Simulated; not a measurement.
# VBrO: energy against volume

This session on VBrO sets out to follow the energy without spin against volume.

Computed with an electronic-structure code (DFT PBE+U, scalar-relativistic, plane waves, PAW, unless a step's input says otherwise).

### 1 The system as given

The structure is orthorhombic, space group Pmmn (No. 59). The conventional cell has a = 3.380 Å, b = 3.775 Å, c = 8.425 Å, α = 90.00°, β = 90.00°, γ = 90.00°. V (site symmetry mm2) is surrounded by 4 O at 1.97 to 2.07 Å and 2 Br at 2.53 Å. Br (site symmetry mm2) is surrounded by 2 V at 2.53 Å. O (site symmetry mm2) is surrounded by 4 V at 1.97 to 2.07 Å.

Coordinates:

```
V Br O
1.0
     3.38000    0.00000    0.00000
     0.00000    3.77500    0.00000
     0.00000    0.00000    8.42500
V Br O
2 2 2
Cartesian
  1.6900 1.8875 0.8762
  0.0000 0.0000 7.5488
  0.0000 1.8875 2.7634
  1.6900 0.0000 5.6616
  0.0000 1.8875 8.1133
  1.6900 0.0000 0.3117
```

Source of the structure: the Crystallography Open Database. It is taken as it stands there.

### 2 The base run, which the others are set against

input.yaml

```yaml
crystal:
  lattice:
    - [3.38, 0.0, 0.0]
    - [0.0, 3.775, 0.0]
    - [0.0, 0.0, 8.425]
  atoms:
    - { symbol: V, position: [0.5, 0.5, 0.104], spin: 1.69 }
    - { symbol: V, position: [0.0, 0.0, 0.896], spin: 1.69 }
    - { symbol: Br, position: [0.0, 0.5, 0.328] }
    - { symbol: Br, position: [0.5, 0.0, 0.672] }
    - { symbol: O, position: [0.0, 0.5, 0.963] }
    - { symbol: O, position: [0.5, 0.0, 0.037] }
basis:
  ecutwfc: 420
kpoints:
  mp_grid: { grid: [8, 8, 4] }
hamiltonian:
  xc: pbe
  hubbard: { sites: [{ species: V, l: d, u_eff: 3.25 }] }
scf:
  occupations: { method: gaussian, width: 0.02 }
output:
  forces: true
  stress: true
  eigenvalues: true
  populations: true
  write_density: true
  write_potential: true
  elf: true
  volumetric_format: npy
magnetization:
  spin_polarized: true
```

Its results, from an earlier run: -2087.8023 eV/atom at zero smearing, pressure 5.91 GPa, largest force 0.829 eV/Å, gap on the mesh 1.51 eV, site moments V +1.54 (×2) μB, in 29 SCF cycles and 4.5 min.

### 3 V/V0 = 0.96, start: no spin polarisation

input.yaml

```yaml
crystal:
  lattice:
    - [3.3343187245, 0.0, 0.0]
    - [0.0, 3.7239802322, 0.0]
    - [0.0, 0.0, 8.3111346905]
  atoms:
    - { symbol: V, position: [0.5, 0.5, 0.104] }
    - { symbol: V, position: [0.0, 0.0, 0.896] }
    - { symbol: Br, position: [0.0, 0.5, 0.328] }
    - { symbol: Br, position: [0.5, 0.0, 0.672] }
    - { symbol: O, position: [0.0, 0.5, 0.963] }
    - { symbol: O, position: [0.5, 0.0, 0.037] }
basis:
  ecutwfc: 420
kpoints:
  mp_grid: { grid: [8, 8, 4] }
hamiltonian:
  xc: pbe
  hubbard: { sites: [{ species: V, l: d, u_eff: 3.25 }] }
scf:
  occupations: { method: gaussian, width: 0.02 }
output:
  forces: true
  stress: true
  eigenvalues: true
  write_density: true
  write_potential: true
  elf: true
  volumetric_format: npy
```

Run with:

```
dft run input.yaml --threads 1 --pin off --max-ram 2560MiB --backend cpu --events-out ev --progress --plain --runs-dir out
```

Output:

```text
Warning: RAYON_NUM_THREADS=1 ignored (pool sized by the plan → 1); use --threads N
V: projections on atomic orbitals take those of the free atom [Ne] 3s2 3p6 3d3 4s2, of charge +0.00 (hamiltonian.pseudopotentials.projection_atoms); the dataset's partial waves leave at most 5.8e-7 of an orbital's norm unspanned inside its sphere
Br: projections on atomic orbitals take those of the free atom [Ar 3d10] 4s2 4p5, of charge +0.00 (hamiltonian.pseudopotentials.projection_atoms); the dataset's partial waves leave at most 2.8e-6 of an orbital's norm unspanned inside its sphere
O: projections on atomic orbitals take those of the free atom [He] 2s2 2p4, of charge +0.00 (hamiltonian.pseudopotentials.projection_atoms); the dataset's partial waves leave at most 1.9e-8 of an orbital's norm unspanned inside its sphere
Engine: dft, aarch64-unknown-linux-gnu
Pseudopotentials: kind: paw
Pseudopotential: V, paw, valence charge 13, recommended cutoff 420 eV (normal), V.paw
Pseudopotential: Br, paw, valence charge 7, recommended cutoff 420 eV (normal), Br.paw
Pseudopotential: O, paw, valence charge 6, recommended cutoff 420 eV (normal), O.paw
Functional definition: PBE
  parameter kappa = 0.804
  parameter beta = 0.06672455060314922
  exchange = pbe_x(kappa = kappa, mu = beta*pi^2/3)
  correlation = pbe_c(beta = beta)
Crystal: 6 atoms, lattice volume = 103.199 Å³
Basis set: ecut = 420 eV, 2017 PW (Γ), exchange–correlation on 48×50×120 points (8 copies of the dense FFT grid, shifted against one another)
Bands: 32, of which v1, the nominal top of the filled ones, is band 26 counted from 1 (25 counted from 0)
Symmetry: 8 space group operations
Space group: Pmmn (ITA 59), of the structure as read, at distance tolerance 4.7e-5 Å
k-points: 75 of 256
Non-local potential: V, projectors of the file, l = 0: 3, l = 1: 2, l = 2: 3, l = 3: 1
Non-local potential: Br, projectors of the file, l = 0: 2, l = 1: 2, l = 2: 2
Non-local potential: O, projectors of the file, l = 0: 2, l = 1: 2, l = 2: 1
PAW form: soft (Blöchl's): semilocal exchange-correlation on the pseudo side does not see the compensation charge
PAW one-centre angular grid: V, 590 points (default); XC on 64 Gauss nodes
PAW one-centre angular grid: Br, 110 points (default); XC on 64 Gauss nodes
PAW one-centre angular grid: O, 110 points (default); XC on 64 Gauss nodes
Initial density: superposition of atomic densities (chi_scale 0.1, normalization cell, long waves of neutral atoms under a Hubbard term (reshape's long-wave potential 0.33 eV rms, cloud 2.73 Å wide))
Initial wavefunctions: pseudopotential atomic-orbital guess
Functional: x = pbe(κ = 0.804, μ = 0.2195149727645171), c = pbe(β = 0.06672455060314922)
SCF iter   1: F=—  HF=-12527.350843 eV  |F-HF|=—  |Δ(HF+E_count)|=         —  Δρ=1.79e-1  dr2=9.42e1  ethr=3.10e-3  ⟨swp⟩=6.9  Hψ=10333  notcnv=0
preconditioner: auto → LDOS  [metal: Δε(μ)=0.003 eV  Ē_g=7.248 eV  σ=0.020 eV  W_gap=0.07  n_scr=26 (ndim 8)  ℏωp=21.9 eV  f_vac=0.029  D(μ)=12.63/eV (n_scr^D=180)  β→1.0]
SCF iter   2: F=—  HF=-12521.217084 eV  |F-HF|=—  |Δ(HF+E_count)|=    6.13e0  Δρ=9.30e-2  dr2=2.16e1  ethr=3.10e-3  ⟨swp⟩=3.0  Hψ=5823  notcnv=0  defer=96
SCF iter   3: F=—  HF=-12521.403369 eV  |F-HF|=—  |Δ(HF+E_count)|=   1.86e-1  Δρ=8.03e-2  dr2=5.04e0  ethr=3.10e-3  ⟨swp⟩=2.9  Hψ=5571  notcnv=0  defer=100
SCF iter   4: F=—  HF=-12522.801137 eV  |F-HF|=—  |Δ(HF+E_count)|=    1.40e0  Δρ=7.36e-2  dr2=1.86e0  ethr=3.10e-3  ⟨swp⟩=3.3  Hψ=5137  notcnv=0  defer=118
SCF iter   5: F=—  HF=-12523.314769 eV  |F-HF|=—  |Δ(HF+E_count)|=   5.14e-1  Δρ=4.05e-2  dr2=7.76e-1  ethr=3.10e-3  ⟨swp⟩=2.5  Hψ=5090  notcnv=0  defer=133
SCF iter   6: F=—  HF=-12523.423207 eV  |F-HF|=—  |Δ(HF+E_count)|=   1.08e-1  Δρ=2.34e-2  dr2=3.72e-1  ethr=1.49e-3  ⟨swp⟩=2.2  Hψ=4680  notcnv=0  defer=138
SCF iter   7: F=—  HF=-12523.387968 eV  |F-HF|=—  |Δ(HF+E_count)|=   3.52e-2  Δρ=5.12e-3  dr2=1.12e-2  ethr=7.15e-4  ⟨swp⟩=2.1  Hψ=4044  notcnv=0  defer=138
SCF iter   8: F=—  HF=-12523.391647 eV  |F-HF|=—  |Δ(HF+E_count)|=   3.68e-3  Δρ=2.44e-3  dr2=3.79e-3  ethr=2.16e-5  ⟨swp⟩=3.2  Hψ=5304  notcnv=0  defer=137
SCF iter   9: F=—  HF=-12523.391613 eV  |F-HF|=—  |Δ(HF+E_count)|=   3.39e-5  Δρ=8.11e-4  dr2=8.12e-4  ethr=7.29e-6  ⟨swp⟩=2.0  Hψ=3561  notcnv=0  defer=137
SCF iter  10: F=—  HF=-12523.391569 eV  |F-HF|=—  |Δ(HF+E_count)|=   4.43e-5  Δρ=2.32e-4  dr2=5.22e-5  ethr=1.56e-6  ⟨swp⟩=2.1  Hψ=2914  notcnv=0  defer=137
SCF iter  11: F=—  HF=-12523.391589 eV  |F-HF|=—  |Δ(HF+E_count)|=   1.97e-5  Δρ=1.10e-4  dr2=1.61e-5  ethr=1.00e-7  ⟨swp⟩=3.1  Hψ=4533  notcnv=0  defer=137
SCF iter  12: F=—  HF=-12523.391588 eV  |F-HF|=—  |Δ(HF+E_count)|=   4.73e-7  Δρ=6.17e-5  dr2=4.98e-6  ethr=3.10e-8  ⟨swp⟩=2.3  Hψ=3480  notcnv=0  defer=137
SCF iter  13: F=—  HF=-12523.391588 eV  |F-HF|=—  |Δ(HF+E_count)|=   5.73e-7  Δρ=1.97e-5  dr2=2.13e-7  ethr=9.58e-9  ⟨swp⟩=2.1  Hψ=3214  notcnv=0  defer=137
SCF iter  14: F=-12523.391588 eV  HF=-12523.391588 eV  |F-HF|=6.26e-9  |Δ(HF+E_count)|=   2.21e-8  Δρ=6.58e-6  dr2=2.48e-8  ethr=1.92e-10  ⟨swp⟩=17.1  Hψ=19268  notcnv=0
SCF 1 converged in 14 iterations: F = -12523.391588 eV  dr2 = 2.48e-8
SCF converged after 14 iterations
Free energy (F): -12523.391588 eV
Harris-Foulkes:  -12523.391588 eV  (|F-HF|=6.26e-9)
Internal energy: -12523.391588 eV  (E = F + TS)
E sigma→0 (E₀):  -12523.391588 eV
Fermi energy:    8.037648 eV
--- Per-component energies (eV) ---
  E_band       = -565.177667
  E_kinetic    = 1291.667809
  E_local      = -7029.960205  (includes V_loc(G=0)·N_el)
  E_nonlocal   = 146.607106
  E_hartree    = 3120.843993
  E_xc         = -936.919853
  E_vxc        = -725.406593  (∫ρ·V_xc dr)
  E_hubbard    = 3.966367  (on-site DFT+U / exact-exchange correction)
  E_vhub       = -3.172381  (the Hubbard potential's part of the band-sum identity)
  E_paw        = -7034.023232  (= ΣΔE_a)
  E_vpaw       = -486.610403  (= ΣTr[D̂ρ^β])
  E_aug_tail   = 0.005535  (compensation charges beyond the density's cutoff)
  E_ewald      = -2085.579107
  E_smearing   = -0.000000  (= −TS)
  E_closure    = 0.000000  (closes the sum)
  Σ components = -12523.391588   (vs F -12523.391588, Δ=0.00e0)
--- Forces (eV/Å), atoms counted from 1 ---
  atom   1  V      0.00000000     0.00000000     1.45593148
  atom   2  V      0.00000000     0.00000000    -1.45593148
  atom   3  Br     0.00000000     0.00000000    -0.02928866
  atom   4  Br     0.00000000     0.00000000     0.02928866
  atom   5  O      0.00000000     0.00000000    -1.93030619
  atom   6  O      0.00000000     0.00000000     1.93030619
  max |Σ_I F_I| component: 0.00e0 eV/Å
--- Stress (GPa, compression-positive) ---
       15.472931       0.000000       0.000000
        0.000000       2.389226       0.000000
        0.000000       0.000000       8.093069
  P = ⅓ Tr σ = 8.6517 GPa (86.517 kbar)
--- Band table (eV; the first three rows and the last of 75) ---
  k-point 0: bands = ["-57.3428", "-57.3115", "-32.2636", "-32.1648", "-30.8893", "-30.8094", "-30.4585", "-30.3403", "-12.5448", "-11.2809", "-7.4475", "-7.2311", "0.8299", "0.9174", "1.6592", "1.9496", "3.7885", "3.8364", "4.1171", "5.4429", "5.6301", "5.9611", "5.9984", "6.4385", "7.0680", "7.5102", "8.1452", "9.2084", "9.9745", "10.0309", "10.2807", "10.6290"]
  k-point 1: bands = ["-57.3428", "-57.3115", "-32.2636", "-32.1648", "-30.8893", "-30.8094", "-30.4585", "-30.3403", "-12.5446", "-11.2809", "-7.4769", "-7.1987", "0.8298", "0.8489", "1.6593", "2.0032", "3.8332", "3.9635", "4.1168", "5.2235", "5.6225", "5.9715", "6.0612", "6.3728", "7.0650", "7.5164", "8.1453", "9.2083", "9.9141", "9.9816", "10.3305", "10.7050"]
  k-point 2: bands = ["-57.3429", "-57.3115", "-32.2636", "-32.1648", "-30.8893", "-30.8094", "-30.4585", "-30.3404", "-12.5444", "-11.2809", "-7.5005", "-7.1720", "0.7882", "0.8296", "1.6591", "2.0478", "3.8298", "4.1162", "4.2338", "4.9126", "5.6154", "5.9814", "6.1994", "6.2317", "7.0619", "7.5226", "8.1453", "9.2083", "9.8717", "9.9433", "10.3692", "10.7570"]
  k-point 74: bands = ["-57.3200", "-57.3200", "-32.2548", "-32.2548", "-30.9207", "-30.9207", "-30.3801", "-30.3801", "-11.4010", "-11.4010", "-6.6001", "-6.6001", "0.2055", "0.2055", "2.6643", "2.6643", "2.9808", "2.9808", "3.2776", "3.2776", "4.7076", "4.7076", "4.9695", "4.9695", "7.4861", "7.4861", "9.0107", "9.0107", "9.4988", "9.4988", "11.0027", "11.0027"]
Occupation matrices written to <dir>
```

Wall time 27 s (1 thread of Arm Neoverse V2, shared host); peak memory 0.62 GiB.

Density in a lattice plane of the grid's cell (edges 3.33 and 8.31 Å, at 0.000 of the third edge), which holds V and Br and O.

Values in e/Å³, 12 rows by 6 columns:
```
14.65  4.36  0.43  0.37  0.43  4.36
 6.51  1.25  0.30  0.28  0.30  1.25
 0.30  0.39  0.97  1.09  0.97  0.39
 0.12  0.43  1.08  0.12  1.08  0.43
 0.05  0.18  0.72  1.05  0.72  0.18
 0.02  0.03  0.08  0.12  0.08  0.03
 0.03  0.02  0.02  0.01  0.02  0.02
 0.05  0.04  0.02  0.01  0.02  0.04
 0.04  0.03  0.03  0.03  0.03  0.03
 0.03  0.04  0.12  0.21  0.12  0.04
 0.09  0.17  1.39  4.55  1.39  0.17
 1.12  0.44  1.86  5.65  1.86  0.44
```
Columns run along the first of these edges and rows up along the second, over one cell in 6 and 12 even steps from the bottom left corner. Atoms in the plane (fractional): V at (0.00, 0.90), Br at (0.50, 0.67), O at (0.50, 0.04).

ELF in the same plane.

Ten even steps from '0' (0.01) to '9' (0.89):
```
9622787226
7883111388
8732222237
8415787514
2369878963
1489202984
0498101894
0389979983
0158999851
0003676300
0000000000
0000000000
0000000000
0000000000
0000000000
0000121000
0014787410
0037999730
3148737841
8328878823
```
Columns run along the first of these edges and rows up along the second, over one cell in 10 and 20 even steps from the bottom left corner. Atoms in the plane (fractional): V at (0.00, 0.90), Br at (0.50, 0.67), O at (0.50, 0.04).

Both are smooth fields of the valence electrons: close to the nuclei they are not physical.

Outside the cores ELF peaks at 0.90 beside Br, off the lines to its neighbours, 0.9 Å from Br; 0.88 on the Br–V line, 0.9 Å from Br; 0.85 in the shell around O, 0.7 Å from O.

This run gives -2087.2319 eV/atom at zero smearing, pressure 8.65 GPa, largest force 1.930 eV/Å and a gap of 0.22 eV on the mesh.

### 4 V/V0 = 1.04, start: no spin polarisation

Changes to input.yaml since step 3:

```diff
@@ -2,5 +2,5 @@
   lattice:
-    - [3.3343187245, 0.0, 0.0]
-    - [0.0, 3.7239802322, 0.0]
-    - [0.0, 0.0, 8.3111346905]
+    - [3.4244787849, 0.0, 0.0]
+    - [0.0, 3.8246767494, 0.0]
+    - [0.0, 0.0, 8.5358679772]
   atoms:
@@ -25,5 +25 @@
   eigenvalues: true
-  write_density: true
-  write_potential: true
-  elf: true
-  volumetric_format: npy
```

Run with:

```
dft run input.yaml --threads 1 --pin off --max-ram 2560MiB --backend cpu --events-out ev --progress --plain --runs-dir out
```

Output:

```text
Warning: RAYON_NUM_THREADS=1 ignored (pool sized by the plan → 1); use --threads N
V: projections on atomic orbitals take those of the free atom [Ne] 3s2 3p6 3d3 4s2, of charge +0.00 (hamiltonian.pseudopotentials.projection_atoms); the dataset's partial waves leave at most 5.8e-7 of an orbital's norm unspanned inside its sphere
Br: projections on atomic orbitals take those of the free atom [Ar 3d10] 4s2 4p5, of charge +0.00 (hamiltonian.pseudopotentials.projection_atoms); the dataset's partial waves leave at most 2.8e-6 of an orbital's norm unspanned inside its sphere
O: projections on atomic orbitals take those of the free atom [He] 2s2 2p4, of charge +0.00 (hamiltonian.pseudopotentials.projection_atoms); the dataset's partial waves leave at most 1.9e-8 of an orbital's norm unspanned inside its sphere
[... 10 set-up lines as earlier in the session ...]
Crystal: 6 atoms, lattice volume = 111.799 Å³
Basis set: ecut = 420 eV, 2187 PW (Γ), exchange–correlation on 48×54×120 points (8 copies of the dense FFT grid, shifted against one another)
Bands: 32, of which v1, the nominal top of the filled ones, is band 26 counted from 1 (25 counted from 0)
[... 1 set-up line as earlier in the session ...]
Space group: Pmmn (ITA 59), of the structure as read, at distance tolerance 4.8e-5 Å
k-points: 75 of 256
[... 7 set-up lines as earlier in the session ...]
Initial density: superposition of atomic densities (chi_scale 0.1, normalization cell, long waves of neutral atoms under a Hubbard term (reshape's long-wave potential 0.35 eV rms, cloud 2.73 Å wide))
[... 2 set-up lines as earlier in the session ...]
SCF iter   1: F=—  HF=-12526.890449 eV  |F-HF|=—  |Δ(HF+E_count)|=         —  Δρ=1.77e-1  dr2=9.62e1  ethr=3.10e-3  ⟨swp⟩=7.1  Hψ=10239  notcnv=0
preconditioner: auto → LDOS  [metal: Δε(μ)=0.009 eV  Ē_g=6.784 eV  σ=0.020 eV  W_gap=0.25  n_scr=26 (ndim 8)  ℏωp=21.1 eV  f_vac=0.049  D(μ)=16.17/eV (n_scr^D=246)  β→1.0]
SCF iter   2: F=—  HF=-12521.453905 eV  |F-HF|=—  |Δ(HF+E_count)|=    5.44e0  Δρ=1.11e-1  dr2=3.46e1  ethr=3.10e-3  ⟨swp⟩=3.0  Hψ=5832  notcnv=0  defer=90
SCF iter   3: F=—  HF=-12520.842965 eV  |F-HF|=—  |Δ(HF+E_count)|=   6.11e-1  Δρ=8.68e-2  dr2=6.79e0  ethr=3.10e-3  ⟨swp⟩=2.6  Hψ=5017  notcnv=0  defer=93
SCF iter   4: F=—  HF=-12523.000822 eV  |F-HF|=—  |Δ(HF+E_count)|=    2.16e0  Δρ=8.10e-2  dr2=2.85e0  ethr=3.10e-3  ⟨swp⟩=3.3  Hψ=5427  notcnv=0  defer=114
SCF iter   5: F=—  HF=-12523.967444 eV  |F-HF|=—  |Δ(HF+E_count)|=   9.67e-1  Δρ=5.47e-2  dr2=3.07e0  ethr=3.10e-3  ⟨swp⟩=3.1  Hψ=5526  notcnv=0  defer=136
SCF iter   6: F=—  HF=-12523.565234 eV  |F-HF|=—  |Δ(HF+E_count)|=   4.02e-1  Δρ=1.83e-2  dr2=1.55e-1  ethr=3.10e-3  ⟨swp⟩=2.0  Hψ=4649  notcnv=0  defer=137
SCF iter   7: F=—  HF=-12523.589124 eV  |F-HF|=—  |Δ(HF+E_count)|=   2.39e-2  Δρ=5.69e-3  dr2=1.33e-2  ethr=2.97e-4  ⟨swp⟩=2.6  Hψ=4714  notcnv=0  defer=141
SCF iter   8: F=—  HF=-12523.600673 eV  |F-HF|=—  |Δ(HF+E_count)|=   1.15e-2  Δρ=2.56e-3  dr2=3.61e-3  ethr=2.55e-5  ⟨swp⟩=3.1  Hψ=4827  notcnv=0  defer=141
SCF iter   9: F=—  HF=-12523.600553 eV  |F-HF|=—  |Δ(HF+E_count)|=   1.21e-4  Δρ=7.06e-4  dr2=4.27e-4  ethr=6.94e-6  ⟨swp⟩=2.1  Hψ=4488  notcnv=0  defer=141
SCF iter  10: F=—  HF=-12523.600557 eV  |F-HF|=—  |Δ(HF+E_count)|=   4.22e-6  Δρ=2.07e-4  dr2=5.32e-5  ethr=8.22e-7  ⟨swp⟩=2.3  Hψ=3877  notcnv=0  defer=141
SCF iter  11: F=—  HF=-12523.600577 eV  |F-HF|=—  |Δ(HF+E_count)|=   2.06e-5  Δρ=1.00e-4  dr2=9.34e-6  ethr=1.02e-7  ⟨swp⟩=2.3  Hψ=3558  notcnv=0  defer=141
SCF iter  12: F=—  HF=-12523.600585 eV  |F-HF|=—  |Δ(HF+E_count)|=   7.35e-6  Δρ=6.10e-5  dr2=4.07e-6  ethr=1.80e-8  ⟨swp⟩=2.5  Hψ=4343  notcnv=0  defer=141
SCF iter  13: F=—  HF=-12523.600585 eV  |F-HF|=—  |Δ(HF+E_count)|=   1.34e-7  Δρ=2.48e-5  dr2=8.93e-7  ethr=7.84e-9  ⟨swp⟩=2.9  Hψ=4447  notcnv=0  defer=141
SCF iter  14: F=-12523.600584 eV  HF=-12523.600584 eV  |F-HF|=5.54e-8  |Δ(HF+E_count)|=   1.12e-7  Δρ=1.00e-5  dr2=7.93e-8  ethr=1.92e-10  ⟨swp⟩=10.5  Hψ=12155  notcnv=0
SCF 1 converged in 14 iterations: F = -12523.600584 eV  dr2 = 7.93e-8
SCF converged after 14 iterations
Free energy (F): -12523.600584 eV
Harris-Foulkes:  -12523.600584 eV  (|F-HF|=5.54e-8)
Internal energy: -12523.600584 eV  (E = F + TS)
E sigma→0 (E₀):  -12523.600584 eV
Fermi energy:    6.875029 eV
--- Per-component energies (eV) ---
  E_band       = -613.929860
  E_kinetic    = 1282.046907
  E_local      = -7083.039078  (includes V_loc(G=0)·N_el)
  E_nonlocal   = 145.327335
  E_hartree    = 3125.573546
  E_xc         = -934.060580
  E_vxc        = -721.500464  (∫ρ·V_xc dr)
  E_hubbard    = 3.784589  (on-site DFT+U / exact-exchange correction)
  E_vhub       = -3.346862  (the Hubbard potential's part of the band-sum identity)
  E_paw        = -7032.569026  (= ΣΔE_a)
  E_vpaw       = -484.579745  (= ΣTr[D̂ρ^β])
  E_aug_tail   = 0.005470  (compensation charges beyond the density's cutoff)
  E_ewald      = -2030.669747
  E_smearing   = -0.000000  (= −TS)
  E_closure    = -0.000000  (closes the sum)
  Σ components = -12523.600584   (vs F -12523.600584, Δ=0.00e0)
--- Forces (eV/Å), atoms counted from 1 ---
  atom   1  V     -0.00000000     0.00000000     0.94554987
  atom   2  V      0.00000000    -0.00000000    -0.94554987
  atom   3  Br     0.00000000    -0.00000000    -0.65920647
  atom   4  Br    -0.00000000     0.00000000     0.65920647
  atom   5  O      0.00000000    -0.00000000    -1.52039364
  atom   6  O     -0.00000000     0.00000000     1.52039364
  max |Σ_I F_I| component: 0.00e0 eV/Å
--- Stress (GPa, compression-positive) ---
        5.202072       0.000000      -0.000000
        0.000000      -6.137989       0.000000
       -0.000000       0.000000       0.172321
  P = ⅓ Tr σ = -0.2545 GPa (-2.545 kbar)
--- Band table (eV; the first three rows and the last of 75) ---
  k-point 0: bands = ["-58.5819", "-58.5611", "-33.4723", "-33.4015", "-32.0898", "-32.0321", "-31.6495", "-31.5655", "-13.1316", "-11.9663", "-8.1977", "-8.0198", "0.1904", "0.3419", "1.0401", "1.3306", "3.0290", "3.0817", "3.2232", "4.4538", "4.7399", "5.0160", "5.0269", "5.3956", "5.8810", "6.3180", "7.0801", "7.9910", "8.5033", "8.7404", "8.9629", "9.1762"]
  k-point 1: bands = ["-58.5819", "-58.5611", "-33.4723", "-33.4015", "-32.0898", "-32.0321", "-31.6495", "-31.5655", "-13.1314", "-11.9663", "-8.2190", "-7.9966", "0.1902", "0.2860", "1.0401", "1.3771", "3.0787", "3.1871", "3.2232", "4.2591", "4.7321", "5.0367", "5.0705", "5.3391", "5.8777", "6.3202", "7.0801", "7.9910", "8.4445", "8.7042", "8.9995", "9.2328"]
  k-point 2: bands = ["-58.5820", "-58.5610", "-33.4723", "-33.4015", "-32.0898", "-32.0321", "-31.6495", "-31.5655", "-13.1313", "-11.9663", "-8.2366", "-7.9771", "0.1902", "0.2359", "1.0402", "1.4163", "3.0759", "3.2232", "3.4417", "3.9702", "4.7248", "5.0459", "5.1910", "5.2166", "5.8744", "6.3226", "7.0802", "7.9909", "8.4004", "8.6753", "9.0289", "9.2724"]
  k-point 74: bands = ["-58.5667", "-58.5667", "-33.4629", "-33.4629", "-32.1111", "-32.1111", "-31.5947", "-31.5947", "-12.1418", "-12.1418", "-7.4980", "-7.4980", "-0.3674", "-0.3674", "1.9754", "1.9754", "2.2563", "2.2563", "2.5537", "2.5537", "3.8585", "3.8585", "4.1574", "4.1574", "6.2429", "6.2429", "7.8820", "7.8820", "8.2438", "8.2438", "9.5353", "9.5353"]
Occupation matrices written to <dir>
```

It took 24 s on 1 thread of Arm Neoverse V2, shared host; peak memory 0.67 GiB.

This run gives -2087.2668 eV/atom at zero smearing, pressure -0.25 GPa, largest force 1.520 eV/Å and a gap of 0.41 eV on the mesh.

(Continued in part 2 of 2.)
